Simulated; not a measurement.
# Ga2O3: properties of a relaxed candidate, part 2 of 4

The task, for Ga2O3: compute bands, density of states and charges, tighten the relaxation, compute its phonons and get its elastic tensor.

DFT PBE, scalar-relativistic, plane waves, PAW.

### Step 3. Tight relaxation for the response runs, on the response runs' mesh and smearing

input.yaml

```yaml
crystal:
  lattice:
    - [-1.4694742516, 1.963124062, 4.6425676377]
    - [1.4694742516, -1.963124062, 4.6425676377]
    - [1.4694742516, 1.963124062, -4.6425676377]
  atoms:
    - { symbol: Ga, position: [0.6542534191, 0.6542534191, 0.0] }
    - { symbol: Ga, position: [0.3457465809, 0.3457465809, 0.0] }
    - { symbol: O, position: [0.5, 0.0, 0.5] }
    - { symbol: O, position: [0.1990047914, 0.6990047914, 0.5] }
    - { symbol: O, position: [0.8009952086, 0.3009952086, 0.5] }
basis:
  ecutwfc: 420
kpoints:
  mp_grid: { grid: [12, 12, 12] }
hamiltonian:
  xc: pbe
scf:
  occupations: { method: fixed }
output:
  forces: true
  stress: true
  eigenvalues: true
relax:
  adjacent_minimum: "off"
  f_tol: 0.001
  max_steps: 60
  cell: { stress_tol: 0.01 }
```

The run is started by

```sh
dft run input.yaml --threads 1 --pin off --max-ram 2560MiB --backend cpu --events-out ev --progress --plain --runs-dir out
```

The program printed:

```text
Warning: RAYON_NUM_THREADS=1 ignored (pool sized by the plan → 1); use --threads N
basis.fft_grid_basis auto: the FFT boxes are laid along the combinations [[1, 0, 1], [0, 1, 1], [0, 0, 1]] of the cell's own vectors, 3.926, 2.939 and 5.250 Å long. The dense box has 27×20×36 points. Along the cell's own vectors, as sized, it would have 36×36×36, 2.40 times as many. Of the 8 symmetry operations that the crystal satisfies within crystal.symmetry.tolerance (time reversal apart; of a slab, those that keep its plane) the dense box along the cell's own vectors carries 8, and the one as laid loses 6 of those. basis.fft_grid_basis: typed keeps the cell's own vectors: state it where this run's energies or levels are differenced outside the engine with another run's, or held beside a run that keeps those vectors.
Engine: dft, aarch64-unknown-linux-gnu
Pseudopotentials: kind: paw
Pseudopotential: Ga, paw, valence charge 13, recommended cutoff 420 eV (normal), Ga.paw
Pseudopotential: O, paw, valence charge 6, recommended cutoff 420 eV (normal), O.paw
Functional definition: PBE
  parameter kappa = 0.804
  parameter beta = 0.06672455060314922
  exchange = pbe_x(kappa = kappa, mu = beta*pi^2/3)
  correlation = pbe_c(beta = beta)
Crystal: 5 atoms, lattice volume = 53.571 Å³
Basis set: ecut = 420 eV, 1049 PW (Γ), FFT grids on a1+a3, a2+a3, a3, exchange–correlation on 54×40×72 points (8 copies of the dense FFT grid, shifted against one another)
Bands: 27, of which v1, the nominal top of the filled ones, is band 22 counted from 1 (21 counted from 0)
Symmetry: 8 space group operations
Space group: Immm (ITA 71), of the structure as read, at distance tolerance 3.8e-5 Å
k-points: 280 of 1728
Non-local potential: Ga, projectors of the file, l = 0: 2, l = 1: 2, l = 2: 3, l = 3: 1
Non-local potential: O, projectors of the file, l = 0: 2, l = 1: 2, l = 2: 1
PAW form: soft (Blöchl's): semilocal exchange-correlation on the pseudo side does not see the compensation charge
PAW one-centre angular grid: Ga, 590 points (default); XC on 64 Gauss nodes
PAW one-centre angular grid: O, 110 points (default); XC on 64 Gauss nodes
Initial density: superposition of atomic densities (neutral atoms: chi_scale 0, normalization atom), corrected by the library's trained network
Initial wavefunctions: pseudopotential atomic-orbital guess
Functional: x = pbe(κ = 0.804, μ = 0.2195149727645171), c = pbe(β = 0.06672455060314922)
SCF iter   1: F=—  HF=-9269.438372 eV  |F-HF|=—  |Δ(HF+E_count)|=         —  Δρ=2.16e-3  dr2=1.02e-3  ethr=1.77e-3  ⟨swp⟩=5.0  Hψ=26683  notcnv=0  defer=836
preconditioner: auto → none  [insulator: Δε(μ)=2.082 eV  Ē_g=17.767 eV  n_scr=14 (ndim 8)  ℏωp=33.7 eV  f_vac=0.092  ε∞_Penn≈4.6]
SCF iter   2: F=—  HF=-9269.437905 eV  |F-HF|=—  |Δ(HF+E_count)|=   4.67e-4  Δρ=1.03e-3  dr2=2.58e-4  ethr=2.31e-6  ⟨swp⟩=2.1  Hψ=16556  notcnv=0  defer=840
SCF iter   3: F=—  HF=-9269.438038 eV  |F-HF|=—  |Δ(HF+E_count)|=   1.33e-4  Δρ=7.49e-4  dr2=2.17e-4  ethr=5.87e-7  ⟨swp⟩=2.0  Hψ=13873  notcnv=0  defer=840
SCF iter   4: F=—  HF=-9269.438026 eV  |F-HF|=—  |Δ(HF+E_count)|=   1.20e-5  Δρ=1.29e-4  dr2=2.48e-6  ethr=4.94e-7  ⟨swp⟩=2.0  Hψ=9976  notcnv=0  defer=610
SCF iter   5: F=—  HF=-9269.437980 eV  |F-HF|=—  |Δ(HF+E_count)|=   4.64e-5  Δρ=4.35e-5  dr2=4.25e-7  ethr=5.64e-9  ⟨swp⟩=2.0  Hψ=13336  notcnv=0  defer=291
SCF iter   6: F=-9269.437980 eV  HF=-9269.437980 eV  |F-HF|=6.51e-8  |Δ(HF+E_count)|=   5.00e-7  Δρ=1.48e-5  dr2=4.25e-8  ethr=2.27e-10  ⟨swp⟩=10.6  Hψ=38863  notcnv=0
SCF 1 converged in 6 iterations: F = -9269.437980 eV  dr2 = 4.25e-8
relax step   1: F+E_penalty+E_count = -9269.43798019 eV  Δ(F+E_penalty+E_count) = +0.000e0 eV  max|allowed force component| = 2.426e-3 eV/Å  Δτ_max = 0.0000 Å  P = +0.008 GPa  Ω = 53.571 Å³  (6 SCF iters, dr2 threshold 1.00e-7 eV, accepted)
Initial density: handed on by an earlier stage of this run
Initial wavefunctions: those handed on with the density
iter 1 solved again at ethr=1.34e-10 eV; its pass at ethr=3.10e-3 eV (dr2=5.91e-8 eV) is discarded
SCF iter   1: F=—  HF=-9269.438032 eV  |F-HF|=—  |Δ(HF+E_count)|=         —  Δρ=1.79e-5  dr2=6.10e-8  ethr=1.34e-10  ⟨swp⟩=2.0  Hψ=31614  notcnv=0
preconditioner: auto → none  [insulator: Δε(μ)=2.084 eV  Ē_g=17.768 eV  n_scr=14 (ndim 8)  ℏωp=33.7 eV  f_vac=0.092  ε∞_Penn≈4.6]
SCF iter   2: F=—  HF=-9269.437979 eV  |F-HF|=—  |Δ(HF+E_count)|=   5.31e-5  Δρ=8.85e-6  dr2=1.37e-8  ethr=1.34e-10  ⟨swp⟩=2.0  Hψ=13440  notcnv=0
SCF iter   3: F=—  HF=-9269.437979 eV  |F-HF|=—  |Δ(HF+E_count)|=   1.85e-8  Δρ=4.24e-6  dr2=3.78e-9  ethr=3.10e-11  ⟨swp⟩=2.0  Hψ=13002  notcnv=0
SCF iter   4: F=-9269.437979 eV  HF=-9269.437979 eV  |F-HF|=2.93e-10  |Δ(HF+E_count)|=   5.22e-9  Δρ=1.02e-6  dr2=4.79e-10  ethr=1.88e-12  ⟨swp⟩=4.5  Hψ=38553  notcnv=0
SCF 2 converged in 4 iterations: F = -9269.437979 eV  dr2 = 4.79e-10
relax step   2: F+E_penalty+E_count = -9269.43797912 eV  Δ(F+E_penalty+E_count) = +1.079e-6 eV  max|allowed force component| = 1.645e-3 eV/Å  Δτ_max = 0.0001 Å  P = +0.003 GPa  Ω = 53.571 Å³  energy of the carried Pulay correction = -1.469e-6 eV  (4 SCF iters, dr2 threshold 8.25e-10 eV, accepted)
Crystal: 5 atoms, lattice volume = 53.569 Å³
iter 1 solved again at ethr=3.28e-10 eV; its pass at ethr=3.10e-3 eV (dr2=1.44e-7 eV) is discarded
SCF iter   1: F=—  HF=-9269.438042 eV  |F-HF|=—  |Δ(HF+E_count)|=         —  Δρ=2.56e-5  dr2=1.57e-7  ethr=3.28e-10  ⟨swp⟩=2.3  Hψ=32288  notcnv=0  defer=2
preconditioner: auto → none  [insulator: Δε(μ)=2.084 eV  Ē_g=17.768 eV  n_scr=14 (ndim 8)  ℏωp=33.7 eV  f_vac=0.091  ε∞_Penn≈4.6]
SCF iter   2: F=—  HF=-9269.437988 eV  |F-HF|=—  |Δ(HF+E_count)|=   5.33e-5  Δρ=1.05e-5  dr2=2.23e-8  ethr=3.28e-10  ⟨swp⟩=2.0  Hψ=12543  notcnv=0  defer=2
SCF iter   3: F=—  HF=-9269.437988 eV  |F-HF|=—  |Δ(HF+E_count)|=   4.55e-9  Δρ=7.10e-6  dr2=2.02e-8  ethr=5.06e-11  ⟨swp⟩=2.1  Hψ=13233  notcnv=0  defer=2
SCF iter   4: F=—  HF=-9269.437988 eV  |F-HF|=—  |Δ(HF+E_count)|=   3.47e-9  Δρ=1.97e-6  dr2=1.04e-9  ethr=4.59e-11  ⟨swp⟩=2.0  Hψ=9865  notcnv=0  defer=2
SCF iter   5: F=-9269.437988 eV  HF=-9269.437988 eV  |F-HF|=2.55e-11  |Δ(HF+E_count)|=  3.04e-10  Δρ=5.47e-7  dr2=9.38e-11  ethr=1.00e-12  ⟨swp⟩=7.0  Hψ=34587  notcnv=0
SCF 3 converged in 5 iterations: F = -9269.437988 eV  dr2 = 9.38e-11
relax step   3: F+E_penalty+E_count = -9269.43798844 eV  Δ(F+E_penalty+E_count) = -9.329e-6 eV  max|allowed force component| = 5.029e-4 eV/Å  Δτ_max = 0.0002 Å  P = -0.000 GPa  Ω = 53.569 Å³  energy of the carried Pulay correction = +7.353e-6 eV  (5 SCF iters, dr2 threshold 2.73e-10 eV, accepted)
Initial wavefunctions: pseudopotential atomic-orbital guess (no wavefunctions were taken with the density)
iter 1 solved again at ethr=6.61e-8 eV; its pass at ethr=3.10e-3 eV (dr2=2.91e-5 eV) is discarded
SCF iter   1: F=—  HF=-9269.438039 eV  |F-HF|=—  |Δ(HF+E_count)|=         —  Δρ=9.97e-7  dr2=2.17e-10  ethr=6.61e-8  ⟨swp⟩=3.9  Hψ=49014  notcnv=0  defer=840
eigensolver tolerance schedule: the retry pair's looser diagonalisation over-reported the residual by 134056.28 of it (diagonalisation noise at an unbounded share of the residual, at the tolerance the schedule requests for it); recorded, not acted on — ethr = c·dr2/N_el stays at c = 1.0e-1
preconditioner: auto → none  [insulator: Δε(μ)=2.084 eV  Ē_g=17.772 eV  n_scr=14 (ndim 8)  ℏωp=33.7 eV  f_vac=0.091  ε∞_Penn≈4.6]
SCF iter   2: F=—  HF=-9269.437986 eV  |F-HF|=—  |Δ(HF+E_count)|=   5.36e-5  Δρ=1.07e-6  dr2=4.14e-10  ethr=1.00e-12  ⟨swp⟩=3.9  Hψ=20940  notcnv=0  defer=578
SCF iter   3: F=—  HF=-9269.437986 eV  |F-HF|=—  |Δ(HF+E_count)|=  7.28e-11  Δρ=4.83e-7  dr2=5.61e-11  ethr=1.00e-12  ⟨swp⟩=2.0  Hψ=9430  notcnv=0  defer=579
SCF iter   4: F=—  HF=-9269.437986 eV  |F-HF|=—  |Δ(HF+E_count)|=  2.91e-11  Δρ=3.00e-7  dr2=3.84e-11  ethr=1.00e-12  ⟨swp⟩=1.0  Hψ=7280  notcnv=0  defer=579
SCF iter   5: F=—  HF=-9269.437986 eV  |F-HF|=—  |Δ(HF+E_count)|=    0.00e0  Δρ=1.27e-7  dr2=4.79e-12  ethr=1.00e-12  ⟨swp⟩=1.0  Hψ=7280  notcnv=0  defer=579
SCF iter   6: F=-9269.437986 eV  HF=-9269.437986 eV  |F-HF|=0.00e0  |Δ(HF+E_count)|=    0.00e0  Δρ=2.56e-8  dr2=2.20e-13  ethr=1.00e-12  ⟨swp⟩=11.2  Hψ=40117  notcnv=0
SCF 4 converged in 6 iterations: F = -9269.437986 eV  dr2 = 2.20e-13
relax step   4: F+E_penalty+E_count = -9269.43798570 eV  Δ(F+E_penalty+E_count) = +2.748e-6 eV  max|allowed force component| = 5.206e-4 eV/Å  Δτ_max = 0.0000 Å  P = -0.001 GPa  Ω = 53.569 Å³  stress off target by 3.12e-2 GPa  SCF on the basis re-selected at this cell (its energy is not comparable with the rows above)  (6 SCF iters)
basis re-selected at this cell: Δ(F+E_penalty+E_count) = +2.748e-6 eV, ΔP = -0.000 GPa vs the last step (what re-selecting the basis moved, of the pressure what is left beyond the Pulay correction that the steps carried, after the strain that the cell walked since its last selection, with what the two solves' SCF thresholds leave and, on support functions, any second-order correction that the steps lacked; it is no measure of the basis error at this ecutwfc). This SCF's stress stands 3.12e-2 GPa from its target on what of the cell is left free (relax.cell.stress_tol is 1.00e-2 GPa) and its largest allowed force component is 5.21e-4 eV/Å (relax.f_tol is 1.00e-3 eV/Å): not within both, so this SCF does not close the relaxation
iter 1 solved again at ethr=4.65e-10 eV; its pass at ethr=3.10e-3 eV (dr2=2.05e-7 eV) is discarded
SCF iter   1: F=—  HF=-9269.438040 eV  |F-HF|=—  |Δ(HF+E_count)|=         —  Δρ=2.65e-5  dr2=2.13e-7  ethr=4.65e-10  ⟨swp⟩=3.0  Hψ=33368  notcnv=0  defer=79
SCF iter   2: F=—  HF=-9269.437987 eV  |F-HF|=—  |Δ(HF+E_count)|=   5.31e-5  Δρ=1.04e-5  dr2=3.49e-8  ethr=4.65e-10  ⟨swp⟩=2.0  Hψ=13052  notcnv=0  defer=79
SCF iter   3: F=—  HF=-9269.437987 eV  |F-HF|=—  |Δ(HF+E_count)|=   4.30e-9  Δρ=8.65e-6  dr2=3.02e-8  ethr=7.93e-11  ⟨swp⟩=2.0  Hψ=13030  notcnv=0  defer=79
SCF iter   4: F=-9269.437987 eV  HF=-9269.437987 eV  |F-HF|=1.67e-10  |Δ(HF+E_count)|=   4.70e-9  Δρ=2.11e-6  dr2=1.09e-9  ethr=5.54e-12  ⟨swp⟩=5.9  Hψ=38548  notcnv=0
SCF 5 converged in 4 iterations: F = -9269.437987 eV  dr2 = 1.09e-9
relax step   5: F+E_penalty+E_count = -9269.43798727 eV  Δ(F+E_penalty+E_count) = -1.576e-6 eV  max|allowed force component| = 1.471e-3 eV/Å  Δτ_max = 0.0000 Å  P = +0.005 GPa  Ω = 53.569 Å³  energy of the carried Pulay correction = +3.809e-7 eV  (4 SCF iters, dr2 threshold 2.44e-9 eV, accepted)
iter 1 solved again at ethr=2.54e-10 eV; its pass at ethr=3.10e-3 eV (dr2=1.12e-7 eV) is discarded
SCF iter   1: F=—  HF=-9269.438030 eV  |F-HF|=—  |Δ(HF+E_count)|=         —  Δρ=2.89e-5  dr2=1.42e-7  ethr=2.54e-10  ⟨swp⟩=2.2  Hψ=32191  notcnv=0
SCF iter   2: F=—  HF=-9269.437977 eV  |F-HF|=—  |Δ(HF+E_count)|=   5.31e-5  Δρ=1.14e-5  dr2=1.91e-8  ethr=2.54e-10  ⟨swp⟩=2.0  Hψ=12088  notcnv=0
SCF iter   3: F=—  HF=-9269.437977 eV  |F-HF|=—  |Δ(HF+E_count)|=   1.22e-9  Δρ=3.29e-6  dr2=3.85e-9  ethr=4.34e-11  ⟨swp⟩=2.0  Hψ=12570  notcnv=0
SCF iter   4: F=—  HF=-9269.437977 eV  |F-HF|=—  |Δ(HF+E_count)|=  1.62e-10  Δρ=1.29e-6  dr2=5.27e-10  ethr=8.74e-12  ⟨swp⟩=2.0  Hψ=13174  notcnv=0
SCF iter   5: F=—  HF=-9269.437977 eV  |F-HF|=—  |Δ(HF+E_count)|=  1.75e-10  Δρ=6.41e-7  dr2=1.71e-10  ethr=1.00e-12  ⟨swp⟩=7.0  Hψ=35261  notcnv=0
SCF iter   6: F=-9269.437977 eV  HF=-9269.437977 eV  |F-HF|=0.00e0  |Δ(HF+E_count)|=  7.28e-12  Δρ=1.69e-7  dr2=9.60e-12  ethr=1.00e-12  ⟨swp⟩=4.9  Hψ=25993  notcnv=0
SCF 6 converged in 6 iterations: F = -9269.437977 eV  dr2 = 9.60e-12
relax step   6: F+E_penalty+E_count = -9269.43797691 eV  Δ(F+E_penalty+E_count) = +1.036e-5 eV  max|allowed force component| = 2.149e-4 eV/Å  Δτ_max = 0.0001 Å  P = -0.001 GPa  Ω = 53.571 Å³  energy of the carried Pulay correction = -1.013e-5 eV  (6 SCF iters, dr2 threshold 1.35e-10 eV, accepted)
iter 1 solved again at ethr=6.61e-8 eV; its pass at ethr=3.10e-3 eV (dr2=2.91e-5 eV) is discarded
SCF iter   1: F=—  HF=-9269.438034 eV  |F-HF|=—  |Δ(HF+E_count)|=         —  Δρ=2.11e-6  dr2=5.83e-10  ethr=6.61e-8  ⟨swp⟩=3.9  Hψ=49018  notcnv=0  defer=840
eigensolver tolerance schedule: the retry pair's looser diagonalisation over-reported the residual by 49898.73 of it (diagonalisation noise at an unbounded share of the residual, at the tolerance the schedule requests for it); recorded, not acted on — ethr = c·dr2/N_el stays at c = 1.0e-1
SCF iter   2: F=—  HF=-9269.437980 eV  |F-HF|=—  |Δ(HF+E_count)|=   5.36e-5  Δρ=1.45e-6  dr2=6.00e-10  ethr=1.32e-12  ⟨swp⟩=3.8  Hψ=20507  notcnv=0  defer=578
SCF iter   3: F=—  HF=-9269.437980 eV  |F-HF|=—  |Δ(HF+E_count)|=  4.00e-11  Δρ=6.52e-7  dr2=5.23e-11  ethr=1.32e-12  ⟨swp⟩=2.0  Hψ=11551  notcnv=0  defer=578
SCF iter   4: F=—  HF=-9269.437980 eV  |F-HF|=—  |Δ(HF+E_count)|=  9.64e-11  Δρ=3.17e-7  dr2=3.58e-11  ethr=1.00e-12  ⟨swp⟩=1.3  Hψ=7536  notcnv=0  defer=578
SCF iter   5: F=—  HF=-9269.437980 eV  |F-HF|=—  |Δ(HF+E_count)|=  5.46e-12  Δρ=1.15e-7  dr2=5.24e-12  ethr=1.00e-12  ⟨swp⟩=1.0  Hψ=7280  notcnv=0  defer=578
SCF iter   6: F=-9269.437980 eV  HF=-9269.437980 eV  |F-HF|=7.28e-12  |Δ(HF+E_count)|=  3.64e-12  Δρ=3.49e-8  dr2=3.60e-13  ethr=1.00e-12  ⟨swp⟩=10.9  Hψ=40594  notcnv=0
SCF 7 converged in 6 iterations: F = -9269.437980 eV  dr2 = 3.60e-13
relax step   7: F+E_penalty+E_count = -9269.43798007 eV  Δ(F+E_penalty+E_count) = -3.157e-6 eV  max|allowed force component| = 2.034e-4 eV/Å  Δτ_max = 0.0000 Å  P = -0.001 GPa  Ω = 53.571 Å³  stress off target by 3.49e-3 GPa  SCF on the basis re-selected at this cell (its energy is not comparable with the rows above)  (6 SCF iters)
basis re-selected at this cell: Δ(F+E_penalty+E_count) = -3.157e-6 eV, ΔP = +0.000 GPa vs the last step (what re-selecting the basis moved, of the pressure what is left beyond the Pulay correction that the steps carried, after the strain that the cell walked since its last selection, with what the two solves' SCF thresholds leave and, on support functions, any second-order correction that the steps lacked; it is no measure of the basis error at this ecutwfc). This SCF's stress stands 3.49e-3 GPa from its target on what of the cell is left free (relax.cell.stress_tol is 1.00e-2 GPa) and its largest allowed force component is 2.03e-4 eV/Å (relax.f_tol is 1.00e-3 eV/Å): within both
SCF converged after 6 iterations
Free energy (F): -9269.437980 eV
Harris-Foulkes:  -9269.437980 eV  (|F-HF|=7.28e-12)
Internal energy: -9269.437980 eV  (E = F + TS)
E sigma→0 (E₀):  -9269.437980 eV
Fermi energy:    7.633825 eV
--- Per-component energies (eV) ---
  E_band       = -67.401912
  E_kinetic    = 758.344475
  E_local      = -4815.030794  (includes V_loc(G=0)·N_el)
  E_nonlocal   = 1011.650201
  E_hartree    = 2168.932144
  E_xc         = -355.414153
  E_vxc        = -394.180061  (∫ρ·V_xc dr)
  E_paw        = -4473.381772  (= ΣΔE_a)
  E_vpaw       = -966.056977  (= ΣTr[D̂ρ^β])
  E_aug_tail   = 0.006947  (compensation charges beyond the density's cutoff)
  E_ewald      = -3564.545027
  E_smearing   = -0.000000  (= −TS)
  E_closure    = -0.000000  (closes the sum)
  Σ components = -9269.437980   (vs F -9269.437980, Δ=0.00e0)
--- Forces (eV/Å), atoms counted from 1 ---
  atom   1  Ga     0.00000000     0.00000000    -0.00020344
  atom   2  Ga     0.00000000     0.00000000     0.00020344
  atom   3  O      0.00000000     0.00000000     0.00000000
  atom   4  O      0.00000000     0.00000000    -0.00019580
  atom   5  O      0.00000000     0.00000000     0.00019580
  max |Σ_I F_I| component: 2.71e-20 eV/Å
--- Stress (GPa, compression-positive) ---
       -0.000239       0.000000       0.000000
        0.000000       0.001613       0.000000
        0.000000       0.000000      -0.003494
  P = ⅓ Tr σ = -0.0007 GPa (-0.007 kbar)
--- Band table (eV; the first three rows and the last of 280) ---
  k-point 0: bands = ["-11.1403", "-9.2550", "-9.1127", "-5.2361", "-5.2078", "-5.2077", "-5.1999", "-5.1482", "-5.0102", "-5.0077", "-4.9091", "-4.8747", "-4.0805", "1.6320", "2.5442", "5.3475", "5.4405", "5.7285", "6.1034", "6.8557", "7.3476", "7.6334", "9.7182", "14.6744", "16.5183", "18.9738", "18.9942"]
  k-point 1: bands = ["-11.0429", "-9.2553", "-9.1293", "-5.2147", "-5.2119", "-5.2079", "-5.1857", "-5.1596", "-5.0407", "-4.9867", "-4.9147", "-4.8349", "-4.1223", "1.4943", "2.9327", "4.7708", "5.4729", "5.5215", "6.0911", "6.8854", "7.1201", "7.5042", "10.4152", "14.8182", "16.6683", "18.7016", "18.9917"]
  k-point 2: bands = ["-10.7642", "-9.2556", "-9.1758", "-5.2250", "-5.2185", "-5.1762", "-5.1636", "-5.1476", "-5.0654", "-4.9797", "-4.9289", "-4.7215", "-4.2370", "1.4443", "3.4577", "4.0414", "4.4999", "5.3040", "6.2560", "6.8652", "6.9392", "7.4450", "11.6851", "14.8870", "17.0135", "18.4559", "19.1211"]
  k-point 279: bands = ["-10.8305", "-9.7004", "-9.1039", "-5.3020", "-5.2977", "-5.2909", "-5.2687", "-5.0336", "-5.0037", "-4.9342", "-4.9286", "-4.9156", "-3.8917", "2.2205", "3.6101", "3.6182", "4.9895", "5.8771", "6.1920", "6.9614", "6.9852", "7.6250", "12.4052", "13.4011", "15.1001", "18.5997", "19.8075"]
--- Relaxed structure (5 steps of the walk, 5 accepted, 2 SCFs on fresh bases) ---
  F+E_penalty+E_count = -9269.43798007 eV   max|allowed force component| = 2.034e-4 eV/Å   (the final SCF, on the basis selected at the relaxed cell)
  cell:  # Å, volume = 53.5707 Å³
    - [-1.469426505364905, 1.9633684671786757, 4.642132524698072]
    - [1.469426505364905, -1.9633684671786757, 4.642132524698072]
    - [1.469426505364905, 1.9633684671786757, -4.642132524698072]
  atoms:
    - { symbol: Ga, position: [0.654258345762848, 0.654258345762848, 0.0] }
    - { symbol: Ga, position: [0.34574165423715186, 0.34574165423715186, 2.3951504106667865e-38] }
    - { symbol: O, position: [0.5, -5.473477265313005e-23, 0.5] }
    - { symbol: O, position: [0.19897726107091082, 0.6989772610709108, 0.5] }
    - { symbol: O, position: [0.8010227389290892, 0.3010227389290891, 0.5] }
```

Wall time 2 min (1 thread of Arm Neoverse V2, shared host); peak memory 0.57 GiB.

Relaxation path:

```
step  energy from step 1 (eV/cell)  largest force component (eV/Å)  pressure (GPa)  volume (Å³)
   1                        0.0000                          0.0024            0.01        53.57
   2                        0.0000                          0.0016            0.00        53.57
   3                        0.0000                          0.0005            0.00        53.57
   4                        0.0000                          0.0005            0.00        53.57
   5                        0.0000                          0.0015            0.00        53.57
   6                        0.0000                          0.0002            0.00        53.57
   7                        0.0000                          0.0002            0.00        53.57
```

Step 1 is the start. Steps 4, 7 each repeat the geometry before them on a plane-wave basis chosen anew, so the energy can jump there without any move.

Lengths and angles in the start's conventional setting:

|  | before | after | change |
| --- | --- | --- | --- |
| a (Å) | 2.939 | 2.939 | 0.0 % |
| b (Å) | 3.926 | 3.927 | 0.0 % |
| c (Å) | 9.285 | 9.284 | 0.0 % |
| volume (Å³/atom) | 10.71 | 10.71 | 0.0 % |
| shortest distance (Å) | 2.004 | 2.004 | 0.0 % |
| space group (0.01 Å) | Immm | Immm | same |

Forces and stress were held to the start's 8 operations: a distortion of lower symmetry was not tested.

(Part 2 of 4 ends here.)
